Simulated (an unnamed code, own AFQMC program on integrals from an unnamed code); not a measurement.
**SiGeH3+ (singlet): AFQMC on the coupled-cluster ladder, cc-pVDZ**

How near does AFQMC come to the top of the ladder for SiGeH3+ (singlet)?

Computed with the unnamed code, Gaussian basis, and an in-house AFQMC program on its integrals; all values are calculated. Level: cc-pVDZ, frozen cores.

The runs, in order: PBE (unrestricted); CCSD(T) on RHF; CCSDT(Q) on RHF; r2SCAN (unrestricted); PBE0 (unrestricted); B3LYP (unrestricted); CCSDTQ on RHF; wB97M-V (unrestricted); CCSD(T) on RHF; B2PLYP (unrestricted); CCSD(T) on RHF; PBE (unrestricted); r2SCAN (unrestricted); PBE0 (unrestricted); B3LYP (unrestricted); wB97M-V (unrestricted); B2PLYP (unrestricted); Phaseless AFQMC, CISD trial on RHF; UHF; CCSD(T) on UHF; CCSDT(Q) on UHF; CCSDTQ on UHF; Phaseless AFQMC, CISD trial on UHF.

1 further run of the same task is left out (it didn't finish).

### Step 1. The geometry

The geometry is a PBE0/def2-TZVP stationary point (not a proven minimum) of the parent state, kept for this charge and spin. No spin-orbit coupling is included. The filled d shell of Ge may be among the frozen orbitals whatever the setting's name suggests; the logs give the count.

5 atoms, charge 1, spin multiplicity 1.

Atoms are counted from 1 here; the program's logs count them from 0.

Bond lengths: Si1–Ge2 2.323 Å, Si1–H3 1.524 Å, Ge2–H4 1.547 Å, Ge2–H5 1.546 Å. Angles: Ge2–Si1–H3 89.7°, Si1–Ge2–H4 127.4°, Si1–Ge2–H5 123.9°, H4–Ge2–H5 106.5°.

### Step 2. PBE (unrestricted)

The input, in.yaml:

```yaml
crystal:
  periodic: [false, false, false]
  atoms:
    - {symbol: Si, position_ang: [-0.029136, 0.091097, 1.686343]}
    - {symbol: Ge, position_ang: [0.012867, -0.015562, -0.633584]}
    - {symbol: H, position_ang: [0.234107, -1.409018, 1.752329]}
    - {symbol: H, position_ang: [-0.326649, -1.233564, -1.525626]}
    - {symbol: H, position_ang: [-0.022892, 1.225734, -1.554392]}
basis:
  gaussian: {orbitals: cc-pVDZ}
total_charge: 1
magnetization: {spin_polarized: true, initial_magnetization: 0}
hamiltonian: {xc: {name: PBE}}
output: {orbitals: {seedname: orbitals}}
```

Command:

```console
dft run in.yaml --threads 1 --pin off --events-out ev --progress --plain --max-ram 8192MiB --backend cpu
```

Log, cut to the lines that bear on the results:

```text
Functional definition: PBE
  name "PBE"
  cite "Perdew, Burke & Ernzerhof, Phys. Rev. Lett. 77, 3865 (1996) doi:10.1103/PhysRevLett.77.3865"
  parent pbe
[...]
787 factors; their error is unknown
[...]
mean field -64420.33484717 eV, -2367.4036399621 hartree, gradient 2.2e-5 eV, S^2 0.391974; 6 other end points of the search recorded, 0 dependent functions left out
reference -64420.33487985 eV, -2367.4036411631 hartree; 24, 24 occupied and 36, 36 virtual orbitals, 787 factors
Total energy: -64420.33487985 eV, -2367.4036411631 hartree
```

Wall time 3.5 s (1 thread of AMD EPYC 7R13 (Zen 3), shared host); peak memory 1.6 GiB.

From the report: ⟨S²⟩ of the determinant 0.392 (pure singlet: 0.00).

### Step 3. CCSD(T) on RHF

in.yaml: that of step 2 with these lines changed.

```diff
@@ -11,4 +11,3 @@
 total_charge: 1
-magnetization: {spin_polarized: true, initial_magnetization: 0}
-hamiltonian: {xc: {name: PBE}}
-output: {orbitals: {seedname: orbitals}}
+magnetization: {spin_polarized: false}
+correlation: {method: ccsd_t, electrons: outside_noble_gas, hamiltonian_folder: ham}
```

Command:

```console
dft run in.yaml --threads 1 --pin off --events-out ev --progress --plain --max-ram 24576MiB --backend cuda --devices 0, --max-vram 18GiB
```

Log, cut to the lines that bear on the results:

```text
Functional definition: HF
  name "HF"
  cite "Fock, Z. Phys. 61, 126 (1930) doi:10.1007/BF01340294"
  parent pbe
[...]
641 factors; integrals over basis functions are off by at most 1.3e-3 eV
[...]
mean field -64372.69077911 eV, -2365.6527527554 hartree, gradient 8.5e-6 eV, S^2 0.000000; 1 other end points of the search recorded, 0 dependent functions left out; unrestricted orbitals would lower it
[...]
reference -64372.69077911 eV, -2365.6527527554 hartree; 5, 5 occupied and 36, 36 virtual orbitals, 641 factors
second order -4.10721161 eV of doubles, -0.00000000 eV of singles
cycle   1  -4.91823504 eV  change   -8.1e-1 eV  update   8.1e-2
[...]
cycle  15  -5.29395057 eV  change   -1.6e-6 eV  update   3.6e-6
perturbative correction -0.14176416 eV, -0.0052097369 hartree
Total energy: -64378.12649385 eV, -2365.8525115875 hartree
```

Run time: 4.8 s. Hardware: 1 × NVIDIA H100 80GB HBM3 with 1 thread of AMD EPYC 7R13 (Zen 3), shared host; peak host memory 1.6 GiB.

From the report: correlation -5.4357 eV; T1 0.024; largest double amplitude 0.08.

This run also writes the integrals to the folder ham.

### Step 4. CCSDT(Q) on RHF

in.yaml: that of step 3 with these lines changed.

```diff
@@ -12,2 +12,2 @@
 magnetization: {spin_polarized: false}
-correlation: {method: ccsd_t, electrons: outside_noble_gas, hamiltonian_folder: ham}
+correlation: {method: ccsdt_q, electrons: outside_noble_gas}
```

Same command.

Log, cut to the lines that bear on the results:

```text
Functional definition: HF
  name "HF"
  cite "Fock, Z. Phys. 61, 126 (1930) doi:10.1007/BF01340294"
  parent pbe
[...]
1190 factors; integrals over basis functions are off by at most 2.3e-7 eV
[...]
mean field -64372.69087580 eV, -2365.6527563084 hartree, gradient 1.2e-6 eV, S^2 0.000000; 1 other end points of the search recorded, 0 dependent functions left out; unrestricted orbitals would lower it
[...]
reference -64372.69087580 eV, -2365.6527563084 hartree; 5, 5 occupied and 36, 36 virtual orbitals, 1190 factors
second order -4.10727233 eV of doubles, -0.00000000 eV of singles
cycle   1  -4.91825815 eV  change   -8.1e-1 eV  update   8.7e-2
[...]
cycle  21  -5.47030766 eV  change    6.9e-7 eV  update   8.0e-7
perturbative correction -0.00846989 eV, -0.0003112626 hartree
Total energy: -64378.16965334 eV, -2365.8540976696 hartree
```

It took 9.5 s on 1 × NVIDIA H100 80GB HBM3 with 1 thread of AMD EPYC 7R13 (Zen 3), shared host; peak host memory 1.6 GiB.

From the report: correlation -5.4788 eV; T1 0.027; largest double amplitude 0.11.

### Step 5. r2SCAN (unrestricted)

in.yaml: that of step 4 with these lines changed.

```diff
@@ -11,3 +11,3 @@
 total_charge: 1
-magnetization: {spin_polarized: false}
-correlation: {method: ccsdt_q, electrons: outside_noble_gas}
+magnetization: {spin_polarized: true, initial_magnetization: 0}
+hamiltonian: {xc: {name: r2SCAN}}
```

Command:

```console
dft run in.yaml --threads 1 --pin off --events-out ev --progress --plain --max-ram 8192MiB --backend cpu
```

Log, cut to the lines that bear on the results:

```text
Functional definition: r2SCAN
  name "r2SCAN"
  cite "Furness, Kaplan, Ning, Perdew & Sun, J. Phys. Chem. Lett. 11, 8208 (2020) doi:10.1021/acs.jpclett.0c02405"
  cite "Furness, Kaplan, Ning, Perdew & Sun, J. Phys. Chem. Lett. 11, 9248 (2020) doi:10.1021/acs.jpclett.0c03077"
  parent r2scan
[...]
787 factors; their error is unknown
[...]
mean field -64431.88492283 eV, -2367.8280974139 hartree, gradient 1.4e-5 eV, S^2 0.608576; 6 other end points of the search recorded, 0 dependent functions left out
reference -64431.88493393 eV, -2367.8280978216 hartree; 24, 24 occupied and 36, 36 virtual orbitals, 787 factors
Total energy: -64431.88493393 eV, -2367.8280978216 hartree
```

Run time: 11 s. Hardware: 1 thread of AMD EPYC 7R13 (Zen 3), shared host; peak memory 1.6 GiB.

From the report: ⟨S²⟩ of the determinant 0.609 (pure singlet: 0.00). The determinant is far from a pure spin state, so its energy mixes those of several spin states (harmless only where they are near-degenerate, as at dissociation).

### Step 6. PBE0 (unrestricted)

in.yaml: that of step 5 with these lines changed.

```diff
@@ -12,2 +12,3 @@
 magnetization: {spin_polarized: true, initial_magnetization: 0}
-hamiltonian: {xc: {name: r2SCAN}}
+hamiltonian: {xc: {name: PBE0}}
+output: {orbitals: {seedname: orbitals}}
```

The command is unchanged.

Log, cut to the lines that bear on the results:

```text
Functional definition: PBE0
  name "PBE0"
  cite "Adamo & Barone, J. Chem. Phys. 110, 6158 (1999) doi:10.1063/1.478522"
  cite "Perdew, Burke & Ernzerhof, Phys. Rev. Lett. 77, 3865 (1996) doi:10.1103/PhysRevLett.77.3865"
  parent pbe
[...]
641 factors; integrals over basis functions are off by at most 1.3e-3 eV
[...]
mean field -64422.59139045 eV, -2367.4865663981 hartree, gradient 2.2e-5 eV, S^2 0.427419; 3 other end points of the search recorded, 0 dependent functions left out
reference -64422.59141510 eV, -2367.4865673042 hartree; 24, 24 occupied and 36, 36 virtual orbitals, 641 factors
Total energy: -64422.59141510 eV, -2367.4865673042 hartree
```

Run time: 4.9 s. Hardware: 1 thread of AMD EPYC 7R13 (Zen 3), shared host; peak memory 1.6 GiB.

From the report: ⟨S²⟩ of the determinant 0.427 (pure singlet: 0.00).

### Step 7. B3LYP (unrestricted)

in.yaml: that of step 6 with these lines changed.

```diff
@@ -12,3 +12,2 @@
 magnetization: {spin_polarized: true, initial_magnetization: 0}
-hamiltonian: {xc: {name: PBE0}}
-output: {orbitals: {seedname: orbitals}}
+hamiltonian: {xc: {name: B3LYP}}
```

The command is unchanged.

Log, cut to the lines that bear on the results:

```text
Functional definition: B3LYP
  name "B3LYP"
  cite "Stephens, Devlin, Chabalowski & Frisch, J. Phys. Chem. 98, 11623 (1994) doi:10.1021/j100096a001"
  cite "Becke, Phys. Rev. A 38, 3098 (1988) doi:10.1103/PhysRevA.38.3098"
  cite "Lee, Yang & Parr, Phys. Rev. B 37, 785 (1988) doi:10.1103/PhysRevB.37.785"
  cite "Vosko, Wilk & Nusair, Can. J. Phys. 58, 1200 (1980) doi:10.1139/p80-159"
[...]
641 factors; integrals over basis functions are off by at most 1.3e-3 eV
[...]
mean field -64435.00691915 eV, -2367.9428286624 hartree, gradient 1.6e-5 eV, S^2 0.264764; 3 other end points of the search recorded, 0 dependent functions left out
reference -64435.00714019 eV, -2367.9428367855 hartree; 24, 24 occupied and 36, 36 virtual orbitals, 641 factors
Total energy: -64435.00714019 eV, -2367.9428367855 hartree
```

It took 4.7 s on 1 thread of AMD EPYC 7R13 (Zen 3), shared host; peak memory 1.6 GiB.

From the report: ⟨S²⟩ of the determinant 0.265 (pure singlet: 0.00).

### Step 8. CCSDTQ on RHF

in.yaml: that of step 7 with these lines changed.

```diff
@@ -11,3 +11,3 @@
 total_charge: 1
-magnetization: {spin_polarized: true, initial_magnetization: 0}
-hamiltonian: {xc: {name: B3LYP}}
+magnetization: {spin_polarized: false}
+correlation: {method: ccsdtq, electrons: outside_noble_gas}
```

Command:

```console
dft run in.yaml --threads 1 --pin off --events-out ev --progress --plain --max-ram 24576MiB --backend cuda --devices 0, --max-vram 18GiB
```

Log, cut to the lines that bear on the results:

```text
Functional definition: HF
  name "HF"
  cite "Fock, Z. Phys. 61, 126 (1930) doi:10.1007/BF01340294"
  parent pbe
[...]
1190 factors; integrals over basis functions are off by at most 2.3e-7 eV
[...]
mean field -64372.69087580 eV, -2365.6527563084 hartree, gradient 1.2e-6 eV, S^2 0.000000; 1 other end points of the search recorded, 0 dependent functions left out; unrestricted orbitals would lower it
[...]
19 core orbitals not correlated: weight in the atoms' cores, before any rotation towards them, 0.999 or more for the frozen orbitals, at most 0.000 for the correlated occupied ones
reference -64372.69087580 eV, -2365.6527563084 hartree; 5, 5 occupied and 36, 36 virtual orbitals, 1190 factors
second order -4.10727233 eV of doubles, -0.00000000 eV of singles
cycle   1  -4.91825815 eV  change   -8.1e-1 eV  update   8.7e-2
[...]
cycle  23  -5.47979959 eV  change    8.6e-7 eV  update   1.2e-6
Total energy: -64378.17067539 eV, -2365.8541352290 hartree
```

Wall time 17 s (1 × NVIDIA H100 80GB HBM3 with 1 thread of AMD EPYC 7R13 (Zen 3), shared host); peak host memory 1.6 GiB.

From the report: correlation -5.4798 eV; T1 0.027; largest double amplitude 0.11.

### Step 9. wB97M-V (unrestricted)

in.yaml: that of step 8 with these lines changed.

```diff
@@ -11,3 +11,4 @@
 total_charge: 1
-magnetization: {spin_polarized: false}
-correlation: {method: ccsdtq, electrons: outside_noble_gas}
+magnetization: {spin_polarized: true, initial_magnetization: 0}
+hamiltonian: {xc: {name: wB97M-V}}
+output: {orbitals: {seedname: orbitals}}
```

Command:

```console
dft run in.yaml --threads 1 --pin off --events-out ev --progress --plain --max-ram 8192MiB --backend cpu
```

Log, cut to the lines that bear on the results:

```text
Functional definition: wB97M-V
  name "wB97M-V"
  cite "Mardirossian & Head-Gordon, J. Chem. Phys. 144, 214110 (2016) doi:10.1063/1.4952647"
  cite "Becke, J. Chem. Phys. 107, 8554 (1997) doi:10.1063/1.475007"
  cite "Vydrov & Van Voorhis, J. Chem. Phys. 133, 244103 (2010) doi:10.1063/1.3521275"
  # Of w^i u^j: cxij and so on, Table III.
[...]
  gx(w, u) = 1 - cx + cx01*u + cx10*w
[...]
641 factors; integrals over basis functions are off by at most 1.3e-3 eV
203 factors; integrals over basis functions are off by at most 7.4e-6 eV
[...]
mean field -64429.24240515 eV, -2367.7309866802 hartree, gradient 1.2e-5 eV, S^2 0.000000; 1 other end points of the search recorded, 0 dependent functions left out
reference -64429.24244323 eV, -2367.7309880798 hartree; 24, 24 occupied and 36, 36 virtual orbitals, 641 factors
Total energy: -64429.24244323 eV, -2367.7309880798 hartree
```

Run time: 14 s. Hardware: 1 thread of AMD EPYC 7R13 (Zen 3), shared host; peak memory 1.6 GiB.

From the report: ⟨S²⟩ of the determinant 0.000 (pure singlet: 0.00).

### Step 10. CCSD(T) on RHF

in.yaml: that of step 9 with these lines changed.

```diff
@@ -9,6 +9,5 @@
 basis:
-  gaussian: {orbitals: cc-pVDZ}
+  gaussian: {orbitals: def2-TZVPP}
 total_charge: 1
-magnetization: {spin_polarized: true, initial_magnetization: 0}
-hamiltonian: {xc: {name: wB97M-V}}
-output: {orbitals: {seedname: orbitals}}
+magnetization: {spin_polarized: false}
+correlation: {method: ccsd_t, electrons: outside_noble_gas}
```

Command:

```console
dft run in.yaml --threads 1 --pin off --events-out ev --progress --plain --max-ram 24576MiB --backend cuda --devices 0, --max-vram 18GiB
```

Log, cut to the lines that bear on the results:

```text
Functional definition: HF
  name "HF"
  cite "Fock, Z. Phys. 61, 126 (1930) doi:10.1007/BF01340294"
  parent pbe
[...]
794 factors; integrals over basis functions are off by at most 1.2e-3 eV
[...]
mean field -64373.78752666 eV, -2365.6930574845 hartree, gradient 7.3e-6 eV, S^2 0.000000; 1 other end points of the search recorded, 0 dependent functions left out; unrestricted orbitals would lower it
[...]
reference -64373.78752666 eV, -2365.6930574845 hartree; 5, 5 occupied and 108, 108 virtual orbitals, 794 factors
second order -5.09584900 eV of doubles, -0.00000000 eV of singles
cycle   1  -5.86726709 eV  change   -7.7e-1 eV  update   7.9e-2
[...]
cycle  15  -6.23438906 eV  change    8.7e-7 eV  update   4.7e-6
perturbative correction -0.21047333 eV, -0.0077347521 hartree
Total energy: -64380.23238906 eV, -2365.9299018090 hartree
```

Run time: 12 s. Hardware: 1 × NVIDIA H100 80GB HBM3 with 1 thread of AMD EPYC 7R13 (Zen 3), shared host; peak host memory 1.6 GiB.

From the report: correlation -6.4449 eV; T1 0.022; largest double amplitude 0.08.

### Step 11. B2PLYP (unrestricted)

in.yaml: that of step 10 with these lines changed.

```diff
@@ -9,5 +9,6 @@
 basis:
-  gaussian: {orbitals: def2-TZVPP}
+  gaussian: {orbitals: cc-pVDZ}
 total_charge: 1
-magnetization: {spin_polarized: false}
-correlation: {method: ccsd_t, electrons: outside_noble_gas}
+magnetization: {spin_polarized: true, initial_magnetization: 0}
+hamiltonian: {xc: {name: B2PLYP}}
+correlation: {electrons: outside_noble_gas}
```

Command:

```console
dft run in.yaml --threads 1 --pin off --events-out ev --progress --plain --max-ram 8192MiB --backend cpu
```

Log, cut to the lines that bear on the results:

```text
Functional definition: B2PLYP
  name "B2PLYP"
  cite "Grimme, J. Chem. Phys. 124, 034108 (2006) doi:10.1063/1.2148954"
  cite "Becke, Phys. Rev. A 38, 3098 (1988) doi:10.1103/PhysRevA.38.3098"
  cite "Lee, Yang & Parr, Phys. Rev. B 37, 785 (1988) doi:10.1103/PhysRevB.37.785"
[...]
641 factors; integrals over basis functions are off by at most 1.3e-3 eV
[...]
mean field -64416.82190717 eV, -2367.2745417984 hartree, gradient 4.2e-6 eV, S^2 0.413897; 6 other end points of the search recorded, 0 dependent functions left out
19 core orbitals not correlated: weight in the atoms' cores, before any rotation towards them, 0.999 or more for the frozen orbitals, at most 0.000 for the correlated occupied ones
reference -64416.82204838 eV, -2367.2745469879 hartree; 5, 5 occupied and 36, 36 virtual orbitals, 641 factors
second order -5.02333240 eV of doubles, -0.00000000 eV of singles
Total energy: -64418.17834813 eV, -2367.3243900843 hartree
```

Run time: 7 s. Hardware: 1 thread of AMD EPYC 7R13 (Zen 3), shared host; peak memory 1.6 GiB.

From the report: ⟨S²⟩ of the determinant 0.414 (pure singlet: 0.00).

### Step 12. CCSD(T) on RHF

in.yaml: that of step 11 with these lines changed.

```diff
@@ -9,6 +9,5 @@
 basis:
-  gaussian: {orbitals: cc-pVDZ}
+  gaussian: {orbitals: "def2-QZVPP.json"}
 total_charge: 1
-magnetization: {spin_polarized: true, initial_magnetization: 0}
-hamiltonian: {xc: {name: B2PLYP}}
-correlation: {electrons: outside_noble_gas}
+magnetization: {spin_polarized: false}
+correlation: {method: ccsd_t, electrons: outside_noble_gas}
```

Command:

```console
dft run in.yaml --threads 1 --pin off --events-out ev --progress --plain --max-ram 24576MiB --backend cuda --devices 0, --max-vram 18GiB
```

Log, cut to the lines that bear on the results:

```text
Functional definition: HF
  name "HF"
  cite "Fock, Z. Phys. 61, 126 (1930) doi:10.1007/BF01340294"
  parent pbe
[...]
1536 factors; integrals over basis functions are off by at most 1.0e-3 eV
[...]
mean field -64375.17142238 eV, -2365.7439147141 hartree, gradient 2.2e-6 eV, S^2 0.000000; 1 other end points of the search recorded, 0 dependent functions left out; unrestricted orbitals would lower it
[...]
reference -64375.17142238 eV, -2365.7439147141 hartree; 5, 5 occupied and 225, 225 virtual orbitals, 1536 factors
second order -5.45179761 eV of doubles, -0.00000000 eV of singles
cycle   1  -6.13482311 eV  change   -6.8e-1 eV  update   7.7e-2
[...]
cycle  15  -6.49713963 eV  change    3.2e-6 eV  update   5.1e-6
perturbative correction -0.23261795 eV, -0.0085485521 hartree
Total energy: -64381.90117996 eV, -2365.9912287437 hartree
```

Wall time 7.5 s (1 × NVIDIA H100 80GB HBM3 with 1 thread of AMD EPYC 7R13 (Zen 3), shared host); peak host memory 1.6 GiB.

From the report: correlation -6.7298 eV; T1 0.022; largest double amplitude 0.08.

### Step 13. PBE (unrestricted)

in.yaml: that of step 12 with these lines changed.

```diff
@@ -9,5 +9,6 @@
 basis:
-  gaussian: {orbitals: "def2-QZVPP.json"}
+  gaussian: {orbitals: def2-TZVP}
 total_charge: 1
-magnetization: {spin_polarized: false}
-correlation: {method: ccsd_t, electrons: outside_noble_gas}
+magnetization: {spin_polarized: true, initial_magnetization: 0}
+hamiltonian: {xc: {name: PBE}}
+output: {orbitals: {seedname: orbitals}}
```

Command:

```console
dft run in.yaml --threads 1 --pin off --events-out ev --progress --plain --max-ram 8192MiB --backend cpu
```

Log, cut to the lines that bear on the results:

```text
Functional definition: PBE
  name "PBE"
  cite "Perdew, Burke & Ernzerhof, Phys. Rev. Lett. 77, 3865 (1996) doi:10.1103/PhysRevLett.77.3865"
  parent pbe
[...]
742 factors; their error is unknown
[...]
mean field -64421.46900187 eV, -2367.4453193786 hartree, gradient 2.5e-5 eV, S^2 0.399638; 6 other end points of the search recorded, 0 dependent functions left out
reference -64421.46903850 eV, -2367.4453207249 hartree; 24, 24 occupied and 79, 79 virtual orbitals, 742 factors
Total energy: -64421.46903850 eV, -2367.4453207249 hartree
```

It took 6 s on 1 thread of AMD EPYC 7R13 (Zen 3), shared host; peak memory 1.6 GiB.

From the report: ⟨S²⟩ of the determinant 0.400 (pure singlet: 0.00).

### Step 14. r2SCAN (unrestricted)

in.yaml: that of step 13 with these lines changed.

```diff
@@ -12,3 +12,2 @@
 magnetization: {spin_polarized: true, initial_magnetization: 0}
-hamiltonian: {xc: {name: PBE}}
-output: {orbitals: {seedname: orbitals}}
+hamiltonian: {xc: {name: r2SCAN}}
```

Launched as before.

Log, cut to the lines that bear on the results:

```text
Functional definition: r2SCAN
  name "r2SCAN"
  cite "Furness, Kaplan, Ning, Perdew & Sun, J. Phys. Chem. Lett. 11, 8208 (2020) doi:10.1021/acs.jpclett.0c02405"
  cite "Furness, Kaplan, Ning, Perdew & Sun, J. Phys. Chem. Lett. 11, 9248 (2020) doi:10.1021/acs.jpclett.0c03077"
  parent r2scan
[...]
742 factors; their error is unknown
[...]
mean field -64433.04348190 eV, -2367.8706736745 hartree, gradient 2.4e-5 eV, S^2 0.631371; 6 other end points of the search recorded, 0 dependent functions left out
reference -64433.04349516 eV, -2367.8706741616 hartree; 24, 24 occupied and 79, 79 virtual orbitals, 742 factors
Total energy: -64433.04349516 eV, -2367.8706741616 hartree
```

Wall time 17 s (1 thread of AMD EPYC 7R13 (Zen 3), shared host); peak memory 1.6 GiB.

From the report: ⟨S²⟩ of the determinant 0.631 (pure singlet: 0.00). The determinant is far from a pure spin state, so its energy mixes those of several spin states (harmless only where they are near-degenerate, as at dissociation).

### Step 15. PBE0 (unrestricted)

in.yaml: that of step 14 with these lines changed.

```diff
@@ -12,2 +12,3 @@
 magnetization: {spin_polarized: true, initial_magnetization: 0}
-hamiltonian: {xc: {name: r2SCAN}}
+hamiltonian: {xc: {name: PBE0}}
+output: {orbitals: {seedname: orbitals}}
```

The command is unchanged.

Log, cut to the lines that bear on the results:

```text
Functional definition: PBE0
  name "PBE0"
  cite "Adamo & Barone, J. Chem. Phys. 110, 6158 (1999) doi:10.1063/1.478522"
  cite "Perdew, Burke & Ernzerhof, Phys. Rev. Lett. 77, 3865 (1996) doi:10.1103/PhysRevLett.77.3865"
  parent pbe
[...]
801 factors; their error is unknown
[...]
mean field -64423.65158997 eV, -2367.5255280118 hartree, gradient 1.5e-5 eV, S^2 0.440675; 5 other end points of the search recorded, 0 dependent functions left out
reference -64423.65161736 eV, -2367.5255290184 hartree; 24, 24 occupied and 79, 79 virtual orbitals, 801 factors
Total energy: -64423.65161736 eV, -2367.5255290184 hartree
```

Wall time 8 s (1 thread of AMD EPYC 7R13 (Zen 3), shared host); peak memory 1.6 GiB.

From the report: ⟨S²⟩ of the determinant 0.441 (pure singlet: 0.00).

[end of part 1 of 2]
